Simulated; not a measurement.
# CO on a SnO(101) slab cut from the P4/nmm phase: a probe moved over the surface at fixed height

How does the energy of CO on a SnO(101) slab cut from the P4/nmm phase (8 atoms of substrate and one adsorbate in a 1 × 1 cell) change over two coordinates at once? A grid of runs gives the map.

Computed with an electronic-structure code (DFT PBE+D3(BJ), scalar-relativistic, plane waves, PAW, unless a step's input says otherwise).

5 further runs of the same task are left out: 5 set aside as unsound or not needed.

**1. Starting point**

The structure is tetragonal, space group P4/nmm (No. 129). The conventional cell has a = 3.836 Å, b = 3.836 Å, c = 4.761 Å, α = 90.00°, β = 90.00°, γ = 90.00°. Sn (site symmetry 4mm) is surrounded by 4 O at 2.24 Å. O (site symmetry -4m2) has 4 Sn at 2.24 Å as nearest neighbours.

Structure file:

```xyz
4
Lattice="3.8364 0.0000 0.0000 0.0000 3.8364 0.0000 0.0000 0.0000 4.7605" Properties=species:S:1:pos:R:3 pbc="T T T"
Sn    0.0000    1.9182    1.1580
Sn    1.9182    0.0000    3.6025
O     0.0000    0.0000    0.0000
O     1.9182    1.9182    0.0000
```

This cell was relaxed beforehand with the same method: volume 17.52 Å³/atom, gap on the mesh none (metal).

**2. Setting up the map**

Atoms count from 1 in the order of the input.

CO (O end down) is moved over the surface cell at a fixed height above a rigid substrate; the origin of the map has the adsorbate above O8; the height is held at 3.70 Å.

- position of O9 along the first surface vector, from above O8: 4 values from 0.00 to 0.75, periodic
- position of O9 along the second surface vector, from above O8: 4 values from 0.00 to 0.75, periodic

Nothing else is relaxed. Points are written as (first, second).

The two vectors of the plane (Å): (3.836, 0.000, 0.000); (0.000, 6.114, 0.000).

Below, 8 of the grid's runs; all are launched alike.

**3. Grid point (0/4, 0/4) of the map's two axes**

A dipole layer in the vacuum cancels the field that periodic copies would set up if the slab's two faces differ.

input.yaml reads:

```yaml
crystal:
  lattice:
    - [3.8363721002, 0.0, 0.0]
    - [0.0, 6.1139356385, 0.0]
    - [0.0, 0.0, 23.5716647163]
  atoms:
    - { symbol: O, position: [0.0, 0.3937311023, 0.1696952696] }
    - { symbol: Sn, position: [0.5, 0.2462583299, 0.2005207369] }
    - { symbol: Sn, position: [0.0, 0.7380694259, 0.202232421] }
    - { symbol: O, position: [0.5, 0.5905966535, 0.2330578883] }
    - { symbol: O, position: [0.0, 0.7891442537, 0.2961091552] }
    - { symbol: Sn, position: [0.5, 0.6484830666, 0.3298598441] }
    - { symbol: Sn, position: [0.0, 0.1189669685, 0.3265941606] }
    - { symbol: O, position: [0.5, 0.9914786425, 0.3572791662] }
    - { symbol: O, position: [0.5, 0.9914786425, 0.5142472906] }
    - { symbol: C, position: [0.5, 0.9914786425, 0.5630346807] }
basis:
  ecutwfc: 420
kpoints:
  mp_grid: { grid: [7, 5, 1] }
hamiltonian:
  xc: pbe
  pseudopotentials: { kind: paw, paw: { folder: soft_1 } }
  dispersion: d3bj
scf:
  occupations: { method: gaussian, width: 0.1 }
output:
  forces: true
  eigenvalues: true
efield:
  axis: 3
  dipole_correction: true
  ramp_width: 0.04
```

Run with:

```
$ dft run input.yaml --threads 2 --pin off --max-ram 6144MiB --backend cpu --events-out ev --progress --plain --runs-dir out
```

The log of the run:

```text
Warning: RAYON_NUM_THREADS=2 ignored (pool sized by the plan → 2); use --threads N
Engine: dft, aarch64-unknown-linux-gnu
Pseudopotentials: kind: paw
Pseudopotential: O, paw, valence charge 6, recommended cutoff 420 eV (normal), <dir>
Pseudopotential: Sn, paw, valence charge 14, recommended cutoff 420 eV (normal), <dir>
Pseudopotential: C, paw, valence charge 4, recommended cutoff 420 eV (normal), <dir>
Functional definition: PBE
  parameter kappa = 0.804
  parameter beta = 0.06672455060314922
  exchange = pbe_x(kappa = kappa, mu = beta*pi^2/3)
  correlation = pbe_c(beta = beta)
Crystal: 10 atoms, lattice volume = 552.881 Å³
Basis set: ecut = 420 eV, 10819 PW (Γ), exchange–correlation on 54×90×320 points (8 copies of the dense FFT grid, shifted against one another)
Bands: 55, of which v1, the nominal top of the filled ones, is band 45 counted from 1 (44 counted from 0)
Symmetry: 2 space group operations
Space group: Pm (ITA 6), of the structure as read, at distance tolerance 8.2e-5 Å
k-points: 12 of 35 (time reversal used)
Non-local potential: O, projectors of the file, l = 0: 2, l = 1: 2, l = 2: 1
Non-local potential: Sn, projectors of the file, l = 0: 2, l = 1: 2, l = 2: 2, l = 3: 1
Non-local potential: C, projectors of the file, l = 0: 2, l = 1: 2, l = 2: 1
PAW form: soft (Blöchl's): semilocal exchange-correlation on the pseudo side does not see the compensation charge
PAW one-centre angular grid: O, 110 points (default); XC on 64 Gauss nodes
PAW one-centre angular grid: Sn, 590 points (default); XC on 64 Gauss nodes
PAW one-centre angular grid: C, 110 points (default); XC on 64 Gauss nodes
Initial wavefunctions: pseudopotential atomic-orbital guess
Functional: x = pbe(κ = 0.804, μ = 0.2195149727645171), c = pbe(β = 0.06672455060314922)
SCF iter   1: F=—  HF=-27193.137886 eV  |F-HF|=—  |Δ(HF+E_count)|=         —  Δρ=7.61e-2  dr2=3.68e1  ethr=3.10e-3  p=0.000 e·Å  D=1.93e-7 V/Å  ΔV_dip=-0.00 eV  dr2_dipole=1.92e-2  V_vac-E_F(+/−)=5.85/5.85 eV  ⟨swp⟩=7.2  Hψ=2953  notcnv=0
efield: sawtooth ramp at fractional position 0.8464 (placed from the atoms, in the widest stretch of the axis that holds none; the zero of the levels goes with the place), width 0.0400; the density the first Hamiltonian is built on has a dipole p = 0.000 e·Å; the dipole correction subtracts the counter field D = 1.93e-7 V/Å, which shifts the + side's vacuum level by -0.00 eV against the − side's; the planar-averaged density in the ramp window peaks in size at 2.5e-7 e/Å³
preconditioner: auto → Resta (q_TF=auto, 2.016 Å⁻¹)  ε∞=1.8  [insulator: Δε(μ)=1.976 eV  Ē_g=17.040 eV  σ=0.100 eV  W_gap=1.00  n_scr=78 (ndim 8)  ℏωp=14.8 eV  f_vac=0.609  D(μ)=0.00/eV (n_scr^D=0)  ε∞_Penn≈1.8  vacuum switching on, ρ_ref=2.1e-2 e/Å³]
SCF iter   2: F=—  HF=-27187.316718 eV  |F-HF|=—  |Δ(HF+E_count)|=    5.82e0  Δρ=6.41e-2  dr2=1.83e1  ethr=3.10e-3  p=0.117 e·Å  D=3.82e-2 V/Å  ΔV_dip=-0.90 eV  dr2_dipole=1.23e-1  V_vac-E_F(+/−)=3.32/4.22 eV  ⟨swp⟩=4.0  Hψ=1648  notcnv=0  defer=67
SCF iter   3: F=—  HF=-27184.119670 eV  |F-HF|=—  |Δ(HF+E_count)|=    3.20e0  Δρ=1.43e-2  dr2=1.28e0  ethr=3.10e-3  p=-0.040 e·Å  D=-1.30e-2 V/Å  ΔV_dip=0.31 eV  dr2_dipole=3.05e-2  V_vac-E_F(+/−)=4.80/4.50 eV  ⟨swp⟩=3.7  Hψ=1519  notcnv=0  defer=46
SCF iter   4: F=—  HF=-27184.115863 eV  |F-HF|=—  |Δ(HF+E_count)|=   3.81e-3  Δρ=1.44e-2  dr2=1.99e0  ethr=1.42e-3  p=0.135 e·Å  D=4.40e-2 V/Å  ΔV_dip=-1.04 eV  dr2_dipole=2.65e-1  V_vac-E_F(+/−)=3.85/4.89 eV  ⟨swp⟩=3.3  Hψ=1138  notcnv=0  defer=56
SCF iter   5: F=—  HF=-27183.872479 eV  |F-HF|=—  |Δ(HF+E_count)|=   2.43e-1  Δρ=4.78e-3  dr2=1.29e-1  ethr=1.42e-3  p=-0.020 e·Å  D=-6.67e-3 V/Å  ΔV_dip=0.16 eV  dr2_dipole=2.86e-3  V_vac-E_F(+/−)=4.34/4.18 eV  ⟨swp⟩=3.2  Hψ=1014  notcnv=0  defer=46
SCF iter   6: F=—  HF=-27183.851396 eV  |F-HF|=—  |Δ(HF+E_count)|=   2.11e-2  Δρ=1.44e-3  dr2=1.14e-2  ethr=1.43e-4  p=0.002 e·Å  D=5.26e-4 V/Å  ΔV_dip=-0.01 eV  dr2_dipole=3.72e-4  V_vac-E_F(+/−)=4.27/4.28 eV  ⟨swp⟩=2.0  Hψ=953  notcnv=0  defer=54
SCF iter   7: F=—  HF=-27183.850417 eV  |F-HF|=—  |Δ(HF+E_count)|=   9.79e-4  Δρ=6.79e-4  dr2=2.24e-3  ethr=1.26e-5  p=-0.004 e·Å  D=-1.24e-3 V/Å  ΔV_dip=0.03 eV  dr2_dipole=1.27e-5  V_vac-E_F(+/−)=4.30/4.27 eV  ⟨swp⟩=2.0  Hψ=882  notcnv=0  defer=54
SCF iter   8: F=—  HF=-27183.850855 eV  |F-HF|=—  |Δ(HF+E_count)|=   4.38e-4  Δρ=2.61e-4  dr2=3.48e-4  ethr=2.49e-6  p=-0.003 e·Å  D=-9.36e-4 V/Å  ΔV_dip=0.02 eV  dr2_dipole=2.07e-7  V_vac-E_F(+/−)=4.27/4.25 eV  ⟨swp⟩=2.0  Hψ=884  notcnv=0  defer=54
SCF iter   9: F=—  HF=-27183.850887 eV  |F-HF|=—  |Δ(HF+E_count)|=   3.15e-5  Δρ=1.25e-4  dr2=1.08e-4  ethr=3.86e-7  p=-0.003 e·Å  D=-8.62e-4 V/Å  ΔV_dip=0.02 eV  dr2_dipole=4.58e-7  V_vac-E_F(+/−)=4.27/4.25 eV  ⟨swp⟩=2.0  Hψ=810  notcnv=0  defer=54
SCF iter  10: F=—  HF=-27183.850879 eV  |F-HF|=—  |Δ(HF+E_count)|=   7.75e-6  Δρ=2.44e-5  dr2=3.60e-6  ethr=1.20e-7  p=-0.003 e·Å  D=-9.47e-4 V/Å  ΔV_dip=0.02 eV  dr2_dipole=1.56e-8  V_vac-E_F(+/−)=4.27/4.25 eV  ⟨swp⟩=2.0  Hψ=838  notcnv=0  defer=54
SCF iter  11: F=—  HF=-27183.850767 eV  |F-HF|=—  |Δ(HF+E_count)|=   1.12e-4  Δρ=8.22e-6  dr2=2.66e-7  ethr=4.00e-9  p=-0.003 e·Å  D=-9.83e-4 V/Å  ΔV_dip=0.02 eV  dr2_dipole=3.93e-9  V_vac-E_F(+/−)=4.27/4.25 eV  ⟨swp⟩=2.0  Hψ=1167  notcnv=0  defer=54
SCF iter  12: F=—  HF=-27183.850768 eV  |F-HF|=—  |Δ(HF+E_count)|=   2.48e-7  Δρ=5.08e-6  dr2=1.42e-7  ethr=1.11e-10  p=-0.003 e·Å  D=-9.60e-4 V/Å  ΔV_dip=0.02 eV  dr2_dipole=1.11e-8  V_vac-E_F(+/−)=4.27/4.25 eV  ⟨swp⟩=17.3  Hψ=3846  notcnv=0
SCF iter  13: F=-27183.850768 eV  HF=-27183.850768 eV  |F-HF|=5.21e-8  |Δ(HF+E_count)|=   2.81e-8  Δρ=2.01e-6  dr2=5.19e-8  ethr=1.11e-10  p=-0.003 e·Å  D=-9.90e-4 V/Å  ΔV_dip=0.02 eV  dr2_dipole=1.03e-8  V_vac-E_F(+/−)=4.27/4.25 eV  ⟨swp⟩=5.1  Hψ=2225  notcnv=0
SCF 1 converged in 13 iterations: F = -27183.850768 eV  dr2 = 5.19e-8
SCF converged after 13 iterations
Free energy (F): -27183.850768 eV
Harris-Foulkes:  -27183.850768 eV  (|F-HF|=5.21e-8)
Internal energy: -27183.850768 eV  (E = F + TS)
E sigma→0 (E₀):  -27183.850768 eV
Fermi energy:    -0.177391 eV
Dipole field:    D = -0.000908 V/Å  (p = -0.002774 e·Å, saw-weighted, corrected)
Work function:   Φ+ = 4.2717 eV   Φ− = 4.2503 eV
Levels:          The Fermi level and band energies are counted from a zero that moves with the ramp; work functions are not
--- Per-component energies (eV) ---
  E_band       = -1285.853597
  E_kinetic    = 1579.937765
  E_local      = -61391.054681  (includes V_loc(G=0)·N_el)
  E_nonlocal   = 868.400066
  E_hartree    = 29996.865270
  E_xc         = -900.294049
  E_vxc        = -823.866785  (∫ρ·V_xc dr)
  E_paw        = -18387.665069  (= ΣΔE_a)
  E_vpaw       = -1512.861442  (= ΣTr[D̂ρ^β])
  E_aug_tail   = 0.004899  (compensation charges beyond the density's cutoff)
  E_efield     = 0.000001  (sawtooth field / dipole correction)
  E_vefield    = -0.138453  (∫n·V_field dr)
  E_ewald      = 21051.224496
  E_disp       = -1.269465  (pairwise vdW)
  E_smearing   = -0.000000  (= −TS)
  E_closure    = 0.000000  (closes the sum)
  Σ components = -27183.850768   (vs F -27183.850768, Δ=0.00e0)
--- Forces (eV/Å), atoms counted from 1 ---
  atom   1  O      0.00000000    -0.33895996     0.32881036
  atom   2  Sn     0.00000000     1.33036000    -0.12303880
  atom   3  Sn     0.00000000    -0.74605194    -0.57450561
  atom   4  O      0.00000000    -0.24682661     0.37076445
  atom   5  O      0.00000000    -0.00208460     0.00460517
  atom   6  Sn     0.00000000     0.01227301     0.00828435
  atom   7  Sn     0.00000000    -0.00608085     0.01561985
  atom   8  O      0.00000000    -0.00192789    -0.01175302
  atom   9  O      0.00000000    -0.00049799     1.53564480
  atom  10  C      0.00000000    -0.00021844    -1.55452715
  max |Σ_I F_I| component: 9.56e-5 eV/Å
--- Band table (eV; the first three rows and the last of 12) ---
  k-point 0: bands = ["-25.2709", "-22.3089", "-22.1723", "-22.1488", "-22.0958", "-22.0385", "-21.9912", "-21.9861", "-21.9451", "-21.9360", "-21.9023", "-21.8519", "-21.7605", "-21.7294", "-21.6822", "-21.6742", "-21.6395", "-21.6092", "-21.5786", "-21.5410", "-21.5202", "-19.9094", "-18.8975", "-17.9369", "-17.5623", "-10.3709", "-8.0975", "-7.9166", "-7.8794", "-7.7414", "-6.7116", "-6.3879", "-6.0375", "-5.8145", "-5.4368", "-5.3593", "-5.0738", "-4.2725", "-4.0915", "-3.3865", "-3.2323", "-2.8582", "-2.8472", "-1.3565", "-0.6281", "0.3357", "1.4897", "1.5088", "2.0833", "2.3210", "2.9170", "3.1885", "3.5667", "3.7277", "3.9830"]
  k-point 1: bands = ["-25.2709", "-22.3069", "-22.1727", "-22.1443", "-22.0923", "-22.0384", "-21.9912", "-21.9856", "-21.9447", "-21.9331", "-21.9002", "-21.8578", "-21.7619", "-21.7295", "-21.6833", "-21.6774", "-21.6397", "-21.6098", "-21.5787", "-21.5434", "-21.5204", "-19.9029", "-18.9041", "-17.9403", "-17.5631", "-10.3707", "-8.5235", "-7.9189", "-7.7415", "-7.6280", "-7.0058", "-6.0163", "-5.9162", "-5.5277", "-5.4318", "-5.2205", "-5.0786", "-4.2454", "-4.0935", "-3.3972", "-3.2352", "-2.9160", "-2.7739", "-1.6634", "-0.9519", "0.2856", "1.4502", "1.5458", "2.0837", "2.3212", "2.9450", "3.1155", "3.6337", "3.6875", "3.8367"]
  k-point 2: bands = ["-25.2708", "-22.3037", "-22.1728", "-22.1377", "-22.0860", "-22.0382", "-21.9912", "-21.9846", "-21.9441", "-21.9283", "-21.8966", "-21.8678", "-21.7642", "-21.7295", "-21.6851", "-21.6827", "-21.6401", "-21.6107", "-21.5787", "-21.5473", "-21.5207", "-19.8922", "-18.9150", "-17.9456", "-17.5644", "-10.3705", "-8.8258", "-7.9226", "-7.8082", "-7.7413", "-6.8471", "-5.9799", "-5.8651", "-5.4270", "-5.0891", "-4.9693", "-4.5442", "-4.2141", "-4.0946", "-3.4156", "-3.2485", "-2.9702", "-2.5946", "-2.3968", "-1.6479", "0.2923", "1.3714", "1.7849", "2.0845", "2.2991", "2.8071", "3.0431", "3.3156", "3.5560", "3.9842"]
  k-point 11: bands = ["-25.2567", "-22.2884", "-22.1886", "-22.1196", "-22.0912", "-22.0649", "-22.0403", "-21.9924", "-21.9707", "-21.9471", "-21.9092", "-21.8205", "-21.7802", "-21.7238", "-21.7121", "-21.6385", "-21.6164", "-21.6088", "-21.5788", "-21.5674", "-21.5016", "-19.0492", "-18.5792", "-18.1890", "-17.8101", "-10.3258", "-8.7731", "-8.5084", "-8.1057", "-8.0496", "-7.8774", "-7.4684", "-5.8217", "-5.3025", "-5.1727", "-4.8341", "-4.5661", "-4.0915", "-3.7224", "-2.9534", "-2.6388", "-2.5310", "-2.3487", "-1.9977", "-1.7757", "0.3180", "0.5958", "1.1696", "1.6447", "2.0596", "2.6265", "2.8401", "3.2613", "4.2401", "4.5016"]
```

Run time: 28 s. Hardware: 2 threads of Arm Neoverse V2, shared host; peak memory 0.81 GiB.

This gives gap on the mesh 0.91 eV; ionisation potential 4.72 eV (top face), 4.70 eV (bottom face); electron affinity 3.81 eV (top face), 3.79 eV (bottom face).

**4. The run at (2/4, 0/4) of the map's two axes**

input.yaml: that of step 3 with these lines changed.

```diff
@@ -14,4 +14,4 @@
     - { symbol: O, position: [0.5, 0.9914786425, 0.3572791662] }
-    - { symbol: O, position: [0.5, 0.9914786425, 0.5142472906] }
-    - { symbol: C, position: [0.5, 0.9914786425, 0.5630346807] }
+    - { symbol: O, position: [1.0, 0.9914786425, 0.5142472906] }
+    - { symbol: C, position: [1.0, 0.9914786425, 0.5630346807] }
 basis:
```

Run with:

```
$ dft run input.yaml --threads 2 --pin off --max-ram 6144MiB --backend cpu --events-out ev --progress --plain --runs-dir out
```

The log of the run, cut to the lines that bear on the results:

```text
[...]
SCF converged after 13 iterations
Free energy (F): -27183.857131 eV
[...]
E sigma→0 (E₀):  -27183.857131 eV
Fermi energy:    -0.169645 eV
Dipole field:    D = 0.000026 V/Å  (p = 0.000080 e·Å, saw-weighted, corrected)
Work function:   Φ+ = 4.2487 eV   Φ− = 4.2493 eV
Levels:          The Fermi level and band energies are counted from a zero that moves with the ramp; work functions are not
[...]
--- Forces (eV/Å), atoms counted from 1 ---
  atom   1  O      0.00000000    -0.33909932     0.32889324
  atom   2  Sn     0.00000000     1.33042698    -0.12329924
  atom   3  Sn     0.00000000    -0.74606459    -0.57470219
  atom   4  O      0.00000000    -0.24669309     0.37113831
  atom   5  O      0.00000000    -0.00193545     0.00475413
  atom   6  Sn     0.00000000     0.01097201     0.00814380
  atom   7  Sn     0.00000000    -0.00693792     0.02262882
  atom   8  O      0.00000000    -0.00103804    -0.00213400
[...]
--- Band table (eV; the first three rows and the last of 12) ---
[...]
```

It took 28 s on 2 threads of Arm Neoverse V2, shared host; peak memory 0.81 GiB.

Read from this run: gap on the mesh 0.92 eV; ionisation potential 4.70 eV; electron affinity 3.78 eV.

**5. Grid point (1/4, 0/4) of the map's two axes**

input.yaml: that of step 4 with these lines changed.

```diff
@@ -14,4 +14,4 @@
     - { symbol: O, position: [0.5, 0.9914786425, 0.3572791662] }
-    - { symbol: O, position: [1.0, 0.9914786425, 0.5142472906] }
-    - { symbol: C, position: [1.0, 0.9914786425, 0.5630346807] }
+    - { symbol: O, position: [0.75, 0.9914786425, 0.5142472906] }
+    - { symbol: C, position: [0.75, 0.9914786425, 0.5630346807] }
 basis:
```

Run with:

```
$ dft run input.yaml --threads 2 --pin off --max-ram 6144MiB --backend cpu --events-out ev --progress --plain --runs-dir out
```

The log of the run, cut to the lines that bear on the results:

```text
Warning: RAYON_NUM_THREADS=2 ignored (pool sized by the plan → 2); use --threads N
[...]
[... 5 set-up lines as earlier in the session ...]
[...]
Crystal: 10 atoms, lattice volume = 552.881 Å³
Basis set: ecut = 420 eV, 10819 PW (Γ), exchange–correlation on 54×90×320 points (8 copies of the dense FFT grid, shifted against one another)
Bands: 55, of which v1, the nominal top of the filled ones, is band 45 counted from 1 (44 counted from 0)
Symmetry: 1 space group operations
Space group: P1 (ITA 1), of the structure as read, at distance tolerance 8.2e-5 Å
k-points: 18 of 35 (time reversal used)
[...]
SCF converged after 13 iterations
Free energy (F): -27183.853990 eV
[...]
E sigma→0 (E₀):  -27183.853990 eV
Fermi energy:    -0.173624 eV
Dipole field:    D = -0.000450 V/Å  (p = -0.001374 e·Å, saw-weighted, corrected)
Work function:   Φ+ = 4.2604 eV   Φ− = 4.2498 eV
Levels:          The Fermi level and band energies are counted from a zero that moves with the ramp; work functions are not
[...]
--- Forces (eV/Å), atoms counted from 1 ---
  atom   1  O     -0.00000716    -0.33903113     0.32884452
  atom   2  Sn     0.00005453     1.33040075    -0.12314677
  atom   3  Sn    -0.00000395    -0.74606381    -0.57458461
  atom   4  O     -0.00004863    -0.24676345     0.37092297
  atom   5  O     -0.00074988    -0.00199827     0.00465560
  atom   6  Sn     0.00053966     0.01161146     0.00822254
  atom   7  Sn    -0.00060565    -0.00652295     0.01914401
  atom   8  O     -0.00441351    -0.00147642    -0.00677243
[...]
--- Band table (eV; the first three rows and the last of 18) ---
[...]
```

Run time: 41 s. Hardware: 2 threads of Arm Neoverse V2, shared host; peak memory 0.9 GiB.

Read from this run: gap on the mesh 0.91 eV; ionisation potential 4.71 eV; electron affinity 3.80 eV.

**6. The run at (1/4, 2/4) of the map's two axes**

input.yaml: that of step 5 with these lines changed.

```diff
@@ -14,4 +14,4 @@
     - { symbol: O, position: [0.5, 0.9914786425, 0.3572791662] }
-    - { symbol: O, position: [0.75, 0.9914786425, 0.5142472906] }
-    - { symbol: C, position: [0.75, 0.9914786425, 0.5630346807] }
+    - { symbol: O, position: [0.75, 1.4914786425, 0.5142472906] }
+    - { symbol: C, position: [0.75, 1.4914786425, 0.5630346807] }
 basis:
```

Run with:

```
$ dft run input.yaml --threads 2 --pin off --max-ram 6144MiB --backend cpu --events-out ev --progress --plain --runs-dir out
```

The log of the run, cut to the lines that bear on the results:

```text
[...]
SCF converged after 13 iterations
Free energy (F): -27183.857751 eV
[...]
E sigma→0 (E₀):  -27183.857751 eV
Fermi energy:    -0.161537 eV
Dipole field:    D = 0.001392 V/Å  (p = 0.004252 e·Å, saw-weighted, corrected)
Work function:   Φ+ = 4.2190 eV   Φ− = 4.2518 eV
Levels:          The Fermi level and band energies are counted from a zero that moves with the ramp; work functions are not
[...]
--- Forces (eV/Å), atoms counted from 1 ---
  atom   1  O      0.00005858    -0.34048860     0.32861813
  atom   2  Sn     0.00001941     1.33296379    -0.12180588
  atom   3  Sn    -0.00011211    -0.74641238    -0.57408742
  atom   4  O      0.00001071    -0.24694627     0.36315802
  atom   5  O     -0.00077911     0.00678702     0.00335425
  atom   6  Sn     0.00038493    -0.01219499     0.01498529
  atom   7  Sn    -0.00084104     0.00390771     0.00478193
  atom   8  O     -0.00024561     0.00209991     0.01462697
[...]
--- Band table (eV; the first three rows and the last of 18) ---
[...]
```

It took 41 s on 2 threads of Arm Neoverse V2, shared host; peak memory 0.9 GiB.

Read from this run: gap on the mesh 0.91 eV; ionisation potential 4.67 eV (top face), 4.70 eV (bottom face); electron affinity 3.76 eV (top face), 3.79 eV (bottom face).

**7. Point (2/4, 1/4) of the map's two axes**

input.yaml: that of step 6 with these lines changed.

```diff
@@ -14,4 +14,4 @@
     - { symbol: O, position: [0.5, 0.9914786425, 0.3572791662] }
-    - { symbol: O, position: [0.75, 1.4914786425, 0.5142472906] }
-    - { symbol: C, position: [0.75, 1.4914786425, 0.5630346807] }
+    - { symbol: O, position: [1.0, 1.2414786425, 0.5142472906] }
+    - { symbol: C, position: [1.0, 1.2414786425, 0.5630346807] }
 basis:
```

Run with:

```
$ dft run input.yaml --threads 2 --pin off --max-ram 6144MiB --backend cpu --events-out ev --progress --plain --runs-dir out
```

The log of the run, cut to the lines that bear on the results:

```text
Warning: RAYON_NUM_THREADS=2 ignored (pool sized by the plan → 2); use --threads N
[...]
[... 5 set-up lines as earlier in the session ...]
[...]
Crystal: 10 atoms, lattice volume = 552.881 Å³
Basis set: ecut = 420 eV, 10819 PW (Γ), exchange–correlation on 54×90×320 points (8 copies of the dense FFT grid, shifted against one another)
Bands: 55, of which v1, the nominal top of the filled ones, is band 45 counted from 1 (44 counted from 0)
[... 2 set-up lines as earlier in the session ...]
k-points: 12 of 35 (time reversal used)
[...]
SCF converged after 13 iterations
Free energy (F): -27183.858779 eV
[...]
E sigma→0 (E₀):  -27183.858779 eV
Fermi energy:    -0.163189 eV
Dipole field:    D = 0.000882 V/Å  (p = 0.002695 e·Å, saw-weighted, corrected)
Work function:   Φ+ = 4.2284 eV   Φ− = 4.2492 eV
Levels:          The Fermi level and band energies are counted from a zero that moves with the ramp; work functions are not
[...]
--- Forces (eV/Å), atoms counted from 1 ---
  atom   1  O      0.00000000    -0.33934945     0.32879995
  atom   2  Sn     0.00000000     1.33096804    -0.12308703
  atom   3  Sn     0.00000000    -0.74632477    -0.57506102
  atom   4  O      0.00000000    -0.24639961     0.37018706
  atom   5  O      0.00000000    -0.00089824     0.00526911
  atom   6  Sn     0.00000000    -0.00059877     0.00389083
  atom   7  Sn     0.00000000     0.00582994     0.02148920
  atom   8  O      0.00000000    -0.00376468     0.00694421
[...]
--- Band table (eV; the first three rows and the last of 12) ---
[...]
```

It took 28 s on 2 threads of Arm Neoverse V2, shared host; peak memory 0.81 GiB.

From the log: gap on the mesh 0.92 eV; ionisation potential 4.68 eV (top face), 4.70 eV (bottom face); electron affinity 3.76 eV (top face), 3.78 eV (bottom face).

(Part 1 of 2 ends here.)
